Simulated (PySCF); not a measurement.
# CaCd at other levels of theory

What do other methods print for CaCd?

The runs use PySCF 2.14.0; method and basis as typed in the scripts.

2 further runs of the same task are left out: 1 for a known fault of the program, 1 that didn't finish.

## (1) Starting geometry

CaCd: 2 atoms, charge 0, spin multiplicity 1.

Bond lengths: Ca1–Cd2 2.841 Å.

## (2) The run that the others are compared with

Contents of input.py:

```python
from pyscf import gto, dft

mol = gto.M(
    atom='Ca 0 0 0; Cd 0 0 2.841',
    basis='lanl2dz',
    ecp={'Ca': 'lanl2dz', 'Cd': 'lanl2dz'},
    charge=0,
    spin=0,
    verbose=4,
)
mf = dft.RKS(mol, xc='scan')
mf.kernel()
mf.mulliken_pop()
mf.dip_moment()
print('orbital energies (hartree):', mf.mo_energy[..., max(0, mol.nelec[1]-3):mol.nelec[0]+3].round(4))
```

The run is started by

```sh
> OMP_NUM_THREADS=1 python input.py
```

The program printed, cut to the lines that bear on the results:

```text
[lines on the frontier levels of each cycle are left out]
PySCF version 2.14.0

[INPUT] verbose = 4
[INPUT] num. atoms = 2
[INPUT] num. electrons = 22
[INPUT] charge = 0
[INPUT] spin (= nelec alpha-beta = 2S) = 0
[INPUT] symmetry False subgroup None
[INPUT] Mole.unit = angstrom
[INPUT] Symbol           X                Y                Z      unit          X                Y                Z       unit  Magmom
[INPUT]  1 Ca     0.000000000000   0.000000000000   0.000000000000 AA    0.000000000000   0.000000000000   0.000000000000 Bohr   0.0
[INPUT]  2 Cd     0.000000000000   0.000000000000   2.841000000000 AA    0.000000000000   0.000000000000   5.368711919889 Bohr   0.0

nuclear repulsion = 22.3517301338965
number of shells = 11
number of NR pGTOs = 52
number of NR cGTOs = 30
basis = lanl2dz
ecp = {'Ca': 'lanl2dz', 'Cd': 'lanl2dz'}

******** <class 'pyscf.dft.rks.RKS'> ********
method = RKS
initial guess = minao
damping factor = 0
level_shift factor = 0
DIIS = <class 'pyscf.scf.diis.CDIIS'>
diis_start_cycle = 1
diis_space = 8
diis_damp = 0
SCF conv_tol = 1e-09
SCF conv_tol_grad = None
SCF max_cycles = 50
direct_scf = True
direct_scf_tol = 1e-13
XC library pyscf.dft.libxc version 7.0.0
    S. Lehtola, C. Steigemann, M. J.T. Oliveira, and M. A.L. Marques.,  SoftwareX 7, 1–5 (2018)
XC functionals = scan
    J. Sun, A. Ruzsinszky, and J. P. Perdew.,  Phys. Rev. Lett. 115, 036402 (2015)
    J. Sun, A. Ruzsinszky, and J. P. Perdew.,  Phys. Rev. Lett. 115, 036402 (2015)
radial grids:
    Treutler-Ahlrichs [JCP 102, 346 (1995); DOI:10.1063/1.469408] (M4) radial grids

becke partition: Becke, JCP 88, 2547 (1988); DOI:10.1063/1.454033
pruning grids: <function nwchem_prune>
grids dens level: 3
symmetrized grids: False
atomic radii adjust function: <function treutler_atomic_radii_adjust>
small_rho_cutoff = 0
Set gradient conv threshold to 3.16228e-05
Initial guess from minao.
tot grids = 42816
init E= -83.8772535495217

cycle= 1 E= -83.0252946661402  delta_E= 0.852  |g|= 2.01  |ddm|= 4.68
cycle= 2 E= -84.0026616276728  delta_E= -0.977  |g|= 0.732  |ddm|= 4.53
cycle= 3 E= -84.2738059983448  delta_E= -0.271  |g|= 0.273  |ddm|= 3.22
cycle= 4 E= -84.3500759417185  delta_E= -0.0763  |g|= 0.199  |ddm|= 2.18
cycle= 5 E= -84.3960314426399  delta_E= -0.046  |g|= 0.0283  |ddm|= 1.09
cycle= 6 E= -84.3965855067804  delta_E= -0.000554  |g|= 0.00495  |ddm|= 0.19
cycle= 7 E= -84.3966075201182  delta_E= -2.2e-05  |g|= 0.000596  |ddm|= 0.0307
cycle= 8 E= -84.3966078226614  delta_E= -3.03e-07  |g|= 0.000312  |ddm|= 0.00904
cycle= 9 E= -84.3966078948822  delta_E= -7.22e-08  |g|= 0.000138  |ddm|= 0.00225
cycle= 10 E= -84.396607927265  delta_E= -3.24e-08  |g|= 2.17e-05  |ddm|= 0.00097
cycle= 11 E= -84.3966079276586  delta_E= -3.94e-10  |g|= 2.68e-06  |ddm|= 9.08e-05
Extra cycle  E= -84.3966079276436  delta_E= 1.49e-11  |g|= 4.21e-06  |ddm|= 3.4e-05
converged SCF energy = -84.3966079276436
 ** Mulliken pop  **
pop of  0 Ca 3s           2.01327
pop of  0 Ca 4s           0.29941
pop of  0 Ca 5s           1.29659
pop of  0 Ca 3px          1.98914
pop of  0 Ca 3py          1.98914
pop of  0 Ca 3pz          1.99058
pop of  0 Ca 4px          0.01233
pop of  0 Ca 4py          0.01233
pop of  0 Ca 4pz          0.10308
pop of  0 Ca 5px         -0.00037
pop of  0 Ca 5py         -0.00037
pop of  0 Ca 5pz         -0.06029
pop of  1 Cd 5s           0.61102
pop of  1 Cd 6s           1.45609
pop of  1 Cd 5px          0.00049
pop of  1 Cd 5py          0.00049
pop of  1 Cd 5pz          0.15582
pop of  1 Cd 6px         -0.00016
pop of  1 Cd 6py         -0.00016
pop of  1 Cd 6pz          0.13394
pop of  1 Cd 4dxy         1.78854
pop of  1 Cd 4dyz         1.77955
pop of  1 Cd 4dz^2        1.77596
pop of  1 Cd 4dxz         1.77955
pop of  1 Cd 4dx2-y2      1.78854
pop of  1 Cd 5dxy         0.21146
pop of  1 Cd 5dyz         0.21901
pop of  1 Cd 5dz^2        0.22453
pop of  1 Cd 5dxz         0.21901
pop of  1 Cd 5dx2-y2      0.21146
 ** Mulliken atomic charges  **
charge of    0Ca =      0.35515
charge of    1Cd =     -0.35515
Dipole moment(X, Y, Z, Debye): -0.00000,  0.00000,  1.22545
orbital energies (hartree): [-0.5943 -0.2559 -0.1292 -0.0813 -0.0813 -0.0544]
```

Run time: 2.1 s. Hardware: 1 thread of Arm Neoverse V1, shared host; peak memory 0.17 GiB.

Base result: E(SCF) = -84.396608 Eh, 11 cycles, μ = 1.23 D.

The bond length is a typed value, not an optimised one.

## (3) B3lyp

Variant 1 changes functional: scan → b3lyp.

Edit input.py of step 2 so:

```diff
@@ -10,3 +10,3 @@
 )
-mf = dft.RKS(mol, xc='scan')
+mf = dft.RKS(mol, xc='b3lyp')
 mf.kernel()
```

The run is started by

```sh
> OMP_NUM_THREADS=1 python input.py
```

The program printed:

```text
PySCF version 2.14.0

[INPUT] verbose = 4
[INPUT] num. atoms = 2
[INPUT] num. electrons = 22
[INPUT] charge = 0
[INPUT] spin (= nelec alpha-beta = 2S) = 0
[INPUT] symmetry False subgroup None
[INPUT] Mole.unit = angstrom
[INPUT] Symbol           X                Y                Z      unit          X                Y                Z       unit  Magmom
[INPUT]  1 Ca     0.000000000000   0.000000000000   0.000000000000 AA    0.000000000000   0.000000000000   0.000000000000 Bohr   0.0
[INPUT]  2 Cd     0.000000000000   0.000000000000   2.841000000000 AA    0.000000000000   0.000000000000   5.368711919889 Bohr   0.0

nuclear repulsion = 22.3517301338965
number of shells = 11
number of NR pGTOs = 52
number of NR cGTOs = 30
basis = lanl2dz
ecp = {'Ca': 'lanl2dz', 'Cd': 'lanl2dz'}

******** <class 'pyscf.dft.rks.RKS'> ********
method = RKS
initial guess = minao
damping factor = 0
level_shift factor = 0
DIIS = <class 'pyscf.scf.diis.CDIIS'>
diis_start_cycle = 1
diis_space = 8
diis_damp = 0
SCF conv_tol = 1e-09
SCF conv_tol_grad = None
SCF max_cycles = 50
direct_scf = True
direct_scf_tol = 1e-13
XC library pyscf.dft.libxc version 7.0.0
    S. Lehtola, C. Steigemann, M. J.T. Oliveira, and M. A.L. Marques.,  SoftwareX 7, 1–5 (2018)
XC functionals = b3lyp
    P. J. Stephens, F. J. Devlin, C. F. Chabalowski, and M. J. Frisch.,  J. Phys. Chem. 98, 11623 (1994)
radial grids:
    Treutler-Ahlrichs [JCP 102, 346 (1995); DOI:10.1063/1.469408] (M4) radial grids

becke partition: Becke, JCP 88, 2547 (1988); DOI:10.1063/1.454033
pruning grids: <function nwchem_prune>
grids dens level: 3
symmetrized grids: False
atomic radii adjust function: <function treutler_atomic_radii_adjust>
small_rho_cutoff = 0
Set gradient conv threshold to 3.16228e-05
Initial guess from minao.
tot grids = 42816
init E= -84.2584031334755

WARN: HOMO 0.0239769408704528 == LUMO 0.0239769408704549

cycle= 1 E= -83.3488156192238  delta_E= 0.91  |g|= 2.02  |ddm|= 4.51
  HOMO = -0.283396720052189  LUMO = -0.20610586872716  gap/eV = 2.10319
cycle= 2 E= -84.3162110945713  delta_E= -0.967  |g|= 0.762  |ddm|=  4.4
  HOMO = -0.134715170169108  LUMO = -0.0860961317248461  gap/eV = 1.32299
cycle= 3 E= -84.5570518143449  delta_E= -0.241  |g|= 0.189  |ddm|= 2.46
  HOMO = -0.14089049464935  LUMO = -0.0671901491436103  gap/eV = 2.00549
cycle= 4 E= -84.5833349661861  delta_E= -0.0263  |g|= 0.106  |ddm|= 1.22
  HOMO = -0.138013819015488  LUMO = -0.0669133071254017  gap/eV = 1.93474
cycle= 5 E= -84.5963542389626  delta_E= -0.013  |g|= 0.0206  |ddm|= 0.583
  HOMO = -0.141830374982392  LUMO = -0.0674087818860745  gap/eV = 2.02511
cycle= 6 E= -84.5965672204865  delta_E= -0.000213  |g|= 0.00131  |ddm|= 0.0475
  HOMO = -0.142141382892172  LUMO = -0.067425742717315  gap/eV = 2.03312
cycle= 7 E= -84.5965695066443  delta_E= -2.29e-06  |g|= 0.000177  |ddm|= 0.0085
  HOMO = -0.142139577484649  LUMO = -0.0674656170446394  gap/eV = 2.03198
cycle= 8 E= -84.5965695348772  delta_E= -2.82e-08  |g|= 5.35e-05  |ddm|= 0.00224
  HOMO = -0.142134858607912  LUMO = -0.0674568034475275  gap/eV = 2.03209
cycle= 9 E= -84.5965695391814  delta_E= -4.3e-09  |g|= 3.25e-06  |ddm|= 0.000369
  HOMO = -0.142133895066367  LUMO = -0.067455942949093  gap/eV = 2.03209
cycle= 10 E= -84.5965695391957  delta_E= -1.43e-11  |g|= 9.09e-07  |ddm|= 6.5e-05
  HOMO = -0.142133667690655  LUMO = -0.0674558469749238  gap/eV = 2.03209
Extra cycle  E= -84.5965695391955  delta_E= 2.56e-13  |g|= 1.01e-06  |ddm|= 8.73e-06
converged SCF energy = -84.5965695391955
 ** Mulliken pop  **
pop of  0 Ca 3s           2.01856
pop of  0 Ca 4s           0.30480
pop of  0 Ca 5s           1.31625
pop of  0 Ca 3px          1.98797
pop of  0 Ca 3py          1.98797
pop of  0 Ca 3pz          1.98953
pop of  0 Ca 4px          0.01374
pop of  0 Ca 4py          0.01374
pop of  0 Ca 4pz          0.10890
pop of  0 Ca 5px         -0.00078
pop of  0 Ca 5py         -0.00078
pop of  0 Ca 5pz         -0.03677
pop of  1 Cd 5s           0.61341
pop of  1 Cd 6s           1.39653
pop of  1 Cd 5px          0.00041
pop of  1 Cd 5py          0.00041
pop of  1 Cd 5pz          0.13119
pop of  1 Cd 6px         -0.00010
pop of  1 Cd 6py         -0.00010
pop of  1 Cd 6pz          0.15668
pop of  1 Cd 4dxy         1.79084
pop of  1 Cd 4dyz         1.78301
pop of  1 Cd 4dz^2        1.77935
pop of  1 Cd 4dxz         1.78301
pop of  1 Cd 4dx2-y2      1.79084
pop of  1 Cd 5dxy         0.20916
pop of  1 Cd 5dyz         0.21575
pop of  1 Cd 5dz^2        0.22157
pop of  1 Cd 5dxz         0.21575
pop of  1 Cd 5dx2-y2      0.20916
 ** Mulliken atomic charges  **
charge of    0Ca =      0.29687
charge of    1Cd =     -0.29687
Dipole moment(X, Y, Z, Debye): -0.00000,  0.00000,  1.06259
orbital energies (hartree): [-0.6274 -0.2659 -0.1421 -0.0675 -0.0675 -0.0428]
```

Run time: 1.5 s. Hardware: 1 thread of Arm Neoverse V1, shared host.

Outcome: E(SCF) = -84.596570 Eh, 10 cycles, μ = 1.06 D.

## (4) Tpss

Variant 2 changes functional: scan → tpss.

Edit input.py of step 2 so:

```diff
@@ -10,3 +10,3 @@
 )
-mf = dft.RKS(mol, xc='scan')
+mf = dft.RKS(mol, xc='tpss')
 mf.kernel()
```

The run is started by

```sh
> OMP_NUM_THREADS=1 python input.py
```

The program printed:

```text
PySCF version 2.14.0

[INPUT] verbose = 4
[INPUT] num. atoms = 2
[INPUT] num. electrons = 22
[INPUT] charge = 0
[INPUT] spin (= nelec alpha-beta = 2S) = 0
[INPUT] symmetry False subgroup None
[INPUT] Mole.unit = angstrom
[INPUT] Symbol           X                Y                Z      unit          X                Y                Z       unit  Magmom
[INPUT]  1 Ca     0.000000000000   0.000000000000   0.000000000000 AA    0.000000000000   0.000000000000   0.000000000000 Bohr   0.0
[INPUT]  2 Cd     0.000000000000   0.000000000000   2.841000000000 AA    0.000000000000   0.000000000000   5.368711919889 Bohr   0.0

nuclear repulsion = 22.3517301338965
number of shells = 11
number of NR pGTOs = 52
number of NR cGTOs = 30
basis = lanl2dz
ecp = {'Ca': 'lanl2dz', 'Cd': 'lanl2dz'}

******** <class 'pyscf.dft.rks.RKS'> ********
method = RKS
initial guess = minao
damping factor = 0
level_shift factor = 0
DIIS = <class 'pyscf.scf.diis.CDIIS'>
diis_start_cycle = 1
diis_space = 8
diis_damp = 0
SCF conv_tol = 1e-09
SCF conv_tol_grad = None
SCF max_cycles = 50
direct_scf = True
direct_scf_tol = 1e-13
XC library pyscf.dft.libxc version 7.0.0
    S. Lehtola, C. Steigemann, M. J.T. Oliveira, and M. A.L. Marques.,  SoftwareX 7, 1–5 (2018)
XC functionals = tpss
    J. Tao, J. P. Perdew, V. N. Staroverov, and G. E. Scuseria.,  Phys. Rev. Lett. 91, 146401 (2003)
    J. P. Perdew, J. Tao, V. N. Staroverov, and G. E. Scuseria.,  J. Chem. Phys. 120, 6898 (2004)
    J. Tao, J. P. Perdew, V. N. Staroverov, and G. E. Scuseria.,  Phys. Rev. Lett. 91, 146401 (2003)
    J. P. Perdew, J. Tao, V. N. Staroverov, and G. E. Scuseria.,  J. Chem. Phys. 120, 6898 (2004)
radial grids:
    Treutler-Ahlrichs [JCP 102, 346 (1995); DOI:10.1063/1.469408] (M4) radial grids

becke partition: Becke, JCP 88, 2547 (1988); DOI:10.1063/1.454033
pruning grids: <function nwchem_prune>
grids dens level: 3
symmetrized grids: False
atomic radii adjust function: <function treutler_atomic_radii_adjust>
small_rho_cutoff = 0
Set gradient conv threshold to 3.16228e-05
Initial guess from minao.
tot grids = 42816
init E= -84.1100792553224

WARN: HOMO 0.0252073059071291 == LUMO 0.0252073059071314

cycle= 1 E= -83.0093463881396  delta_E=  1.1  |g|= 2.42  |ddm|= 4.69
  HOMO = -0.312183878559062  LUMO = -0.233039754489152  gap/eV = 2.15362
cycle= 2 E= -84.2732415663826  delta_E= -1.26  |g|= 0.915  |ddm|= 4.82
  HOMO = -0.127642795149983  LUMO = -0.0884948525577922  gap/eV = 1.06527
cycle= 3 E= -84.5969875249585  delta_E= -0.324  |g|= 0.253  |ddm|= 2.91
  HOMO = -0.128376453140117  LUMO = -0.078918361441438  gap/eV = 1.34582
cycle= 4 E= -84.6340809014428  delta_E= -0.0371  |g|= 0.181  |ddm|= 1.83
  HOMO = -0.119746496398815  LUMO = -0.0775318797544693  gap/eV = 1.14872
cycle= 5 E= -84.6747413664572  delta_E= -0.0407  |g|= 0.0348  |ddm|= 1.12
  HOMO = -0.125460047651765  LUMO = -0.0794725983455263  gap/eV = 1.25138
cycle= 6 E= -84.6753440985771  delta_E= -0.000603  |g|= 0.00426  |ddm|= 0.181
  HOMO = -0.125843022350627  LUMO = -0.0802911402987258  gap/eV = 1.23953
cycle= 7 E= -84.6753637351565  delta_E= -1.96e-05  |g|= 0.00181  |ddm|= 0.0382
  HOMO = -0.125843371843108  LUMO = -0.0800341599147756  gap/eV = 1.24653
cycle= 8 E= -84.6753690903533  delta_E= -5.36e-06  |g|= 0.000291  |ddm|= 0.0169
  HOMO = -0.125839373962171  LUMO = -0.080065785865307  gap/eV = 1.24556
cycle= 9 E= -84.6753692540802  delta_E= -1.64e-07  |g|= 1.15e-05  |ddm|= 0.00217
  HOMO = -0.125842348432984  LUMO = -0.0800682242523327  gap/eV = 1.24558
cycle= 10 E= -84.6753692542042  delta_E= -1.24e-10  |g|= 3.06e-07  |ddm|= 7.92e-05
  HOMO = -0.12584250789491  LUMO = -0.080068406379141  gap/eV = 1.24558
Extra cycle  E= -84.6753692542043  delta_E= -5.68e-14  |g|= 1.96e-07  |ddm|= 2.51e-06
converged SCF energy = -84.6753692542043
 ** Mulliken pop  **
pop of  0 Ca 3s           2.02139
pop of  0 Ca 4s           0.29341
pop of  0 Ca 5s           1.31408
pop of  0 Ca 3px          1.98861
pop of  0 Ca 3py          1.98861
pop of  0 Ca 3pz          1.98987
pop of  0 Ca 4px          0.01295
pop of  0 Ca 4py          0.01295
pop of  0 Ca 4pz          0.13036
pop of  0 Ca 5px         -0.00056
pop of  0 Ca 5py         -0.00056
pop of  0 Ca 5pz         -0.03701
pop of  1 Cd 5s           0.61242
pop of  1 Cd 6s           1.38654
pop of  1 Cd 5px          0.00040
pop of  1 Cd 5py          0.00040
pop of  1 Cd 5pz          0.14396
pop of  1 Cd 6px         -0.00012
pop of  1 Cd 6py         -0.00012
pop of  1 Cd 6pz          0.14387
pop of  1 Cd 4dxy         1.79353
pop of  1 Cd 4dyz         1.78521
pop of  1 Cd 4dz^2        1.78225
pop of  1 Cd 4dxz         1.78521
pop of  1 Cd 4dx2-y2      1.79353
pop of  1 Cd 5dxy         0.20647
pop of  1 Cd 5dyz         0.21352
pop of  1 Cd 5dz^2        0.21886
pop of  1 Cd 5dxz         0.21352
pop of  1 Cd 5dx2-y2      0.20647
 ** Mulliken atomic charges  **
charge of    0Ca =      0.28591
charge of    1Cd =     -0.28591
Dipole moment(X, Y, Z, Debye): -0.00000,  0.00000,  1.49314
orbital energies (hartree): [-0.5856 -0.2413 -0.1258 -0.0801 -0.0801 -0.0543]
```

Wall time 2 s (1 thread of Arm Neoverse V1, shared host).

Outcome: E(SCF) = -84.675369 Eh, 10 cycles, μ = 1.49 D.

(Continued in part 2 of 2.)
